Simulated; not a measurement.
## Molecular dynamics of CaF2

input.yaml

```yaml
crystal:
  lattice:
    - [5.616035, 0.0, 0.0]
    - [0.0, 5.616035, 0.0]
    - [0.0, 0.0, 5.616035]
  atoms:
    - { symbol: Ca, position: [-0.01951793, -0.10155463, 0.01940059] }
    - { symbol: F, position: [0.32166561, 0.31434364, 0.3841081] }
    - { symbol: F, position: [0.81210223, 0.67607513, 0.68542587] }
    - { symbol: Ca, position: [0.51240843, 0.44279102, -0.04668307] }
    - { symbol: F, position: [0.86502192, 0.60852587, 0.18659414] }
    - { symbol: F, position: [0.31670055, 0.14242665, 0.80106152] }
    - { symbol: Ca, position: [0.45331982, -0.10370014, 0.53877622] }
    - { symbol: F, position: [0.78323058, 0.19616437, 0.76998913] }
    - { symbol: F, position: [0.30593937, 0.87073092, 0.21492858] }
    - { symbol: Ca, position: [-0.0549994, 0.38488523, 0.46969571] }
    - { symbol: F, position: [0.27304548, 0.6812852, 0.79833276] }
    - { symbol: F, position: [0.76434535, 0.15973878, 0.24102176] }
basis:
  ecutwfc: 420.0
kpoints:
  mp_grid: { grid: [3, 3, 3] }
hamiltonian:
  xc: pbesol
scf:
  occupations: { method: fermi_dirac, width: 0.17 }
  lower_state_search: "off"
md:
  timestep: 2
  n_steps: 260
  ensemble: npt_langevin
  temperature: 1400.0
  initial_velocities: maxwell_boltzmann
  seed: 992724
  friction: 0.01
  pressure: 5.0
  fix_cell: [angles]
```

Launched with:

```bash
$ dft run input.yaml --threads 2 --pin off --max-ram 5120MiB --backend cpu --events-out ev --progress --plain --runs-dir out
```

It goes on from the last frame of an earlier run, with new velocities.

Output, in part (step lines):

```
md step     0: t =     0.00 fs  T =  1283.3 K  F+E_penalty+E_count = -13600.35258872 eV  E_kin = 1.990604 eV  conserved = -13593.45877898 eV  P_inst = 4.4182 GPa  V = 177.1289 Å³  selection 1  (9 SCF iters)
md step     1: t =     2.00 fs  T =  1385.2 K  F+E_penalty+E_count = -13600.29478408 eV  E_kin = 2.148608 eV  conserved = -13593.45885758 eV  P_inst = 4.6766 GPa  V = 177.1060 Å³  selection 1  (8 SCF iters)
md step     2: t =     4.00 fs  T =  1343.1 K  F+E_penalty+E_count = -13600.22725903 eV  E_kin = 2.083239 eV  conserved = -13593.45853849 eV  P_inst = 4.8183 GPa  V = 177.0961 Å³  selection 1  (8 SCF iters)
md step     3: t =     6.00 fs  T =  1354.1 K  F+E_penalty+E_count = -13600.15262033 eV  E_kin = 2.100442 eV  conserved = -13593.45797521 eV  P_inst = 5.0175 GPa  V = 177.0389 Å³  selection 1  (8 SCF iters)
md step     4: t =     8.00 fs  T =  1290.9 K  F+E_penalty+E_count = -13600.09196997 eV  E_kin = 2.002396 eV  conserved = -13593.45774085 eV  P_inst = 5.1115 GPa  V = 176.8875 Å³  selection 1  (8 SCF iters)
md step     5: t =    10.00 fs  T =  1266.6 K  F+E_penalty+E_count = -13600.05838676 eV  E_kin = 1.964587 eV  conserved = -13593.45775485 eV  P_inst = 5.1455 GPa  V = 176.7297 Å³  selection 1  (7 SCF iters)
md step     6: t =    12.00 fs  T =  1193.0 K  F+E_penalty+E_count = -13600.04160868 eV  E_kin = 1.850539 eV  conserved = -13593.45793223 eV  P_inst = 5.0989 GPa  V = 176.5265 Å³  selection 1  (6 SCF iters)
md step     7: t =    14.00 fs  T =  1244.5 K  F+E_penalty+E_count = -13600.05254811 eV  E_kin = 1.930389 eV  conserved = -13593.45747271 eV  P_inst = 5.1165 GPa  V = 176.2189 Å³  selection 1  (7 SCF iters)
[... lines left out ...]
md step   260: t =   520.00 fs  T =  1614.5 K  F+E_penalty+E_count = -13600.64776467 eV  E_kin = 2.504284 eV  conserved = -13593.45927216 eV  P_inst = 9.3339 GPa  V = 165.7850 Å³  selection 3  (8 SCF iters)
```

The steps, from the saved trajectory:

```tsv
time (fs)	T (K)	potential energy less start (eV)	conserved less start (meV/atom)	P (GPa)	volume (Å³)
0	1283	0.000	0.00	4.4	177.1
16	1262	0.250	0.03	5.0	175.8
32	1462	-0.397	-0.24	4.5	171.5
48	1211	-0.094	0.03	6.6	168.2
64	1304	-0.662	0.00	5.3	166.3
80	1163	-1.048	0.07	3.5	166.0
96	1279	-1.039	0.08	3.5	165.6
112	1275	-0.806	0.04	4.9	166.2
128	1566	-1.065	-0.17	3.8	168.5
144	1460	-0.999	-0.02	2.5	170.7
160	1370	-0.353	0.13	2.0	172.1
176	1946	-1.061	-0.40	3.1	171.0
192	2155	-0.985	-0.16	5.7	167.8
208	1811	-0.478	-0.21	6.3	165.1
224	1661	0.189	-0.10	7.6	163.3
240	1340	0.186	-0.07	6.9	162.5
256	1782	-0.103	-0.30	5.2	162.6
272	1444	0.319	-0.03	6.9	163.6
288	1040	0.210	-0.10	6.9	164.1
304	959	0.204	0.12	6.2	163.7
320	1587	-0.479	-0.25	5.8	162.3
336	1656	0.210	0.12	10.1	160.5
352	1639	-0.253	-0.35	9.1	160.9
368	1653	0.057	-0.20	8.4	162.2
384	1562	-0.015	-0.10	7.5	164.2
400	1689	-0.754	-0.25	5.3	164.8
416	1345	-0.645	0.04	3.9	165.8
432	1730	-1.019	-0.38	3.4	166.6
448	1505	-0.701	-0.05	4.0	166.7
464	1889	-0.958	-0.10	3.5	166.3
480	1584	-0.394	-0.37	6.7	164.8
496	1120	0.036	0.13	8.0	164.1
512	1524	-0.490	-0.25	8.7	164.9
```

All steps were run. The conserved energy stayed within 0.61 meV per atom of its start (net change -0.041 meV per atom), so the integration is sound. A run of 0.52 ps of so small a system gives no equilibrium averages. The cell's volume went from 177 to 166 Å³.

Mean squared displacements from the first frame to the last, about the centre of mass, the cell's change included: Ca 0.35 Å², F 1.22 Å².

Last frame:

```xyz
12
Lattice="5.3986 0.0000 0.0000 0.0000 5.7121 0.0000 0.0000 0.0000 5.3761" Properties=species:S:1:pos:R:3
Ca 1.046 -0.421 -0.577
F 2.352 1.320 0.629
F 4.886 3.371 3.145
Ca 3.553 2.416 -0.594
F 4.442 4.846 0.073
F 3.054 1.134 3.391
Ca 4.018 -0.593 2.001
F 5.859 0.450 3.136
F 1.958 4.285 1.205
Ca 1.375 2.333 2.224
F 1.821 3.381 3.934
F 5.038 1.907 0.785
```

The run took 31 min on 2 threads of Arm Neoverse V1, with other jobs on the host, peak memory 0.72 GiB.
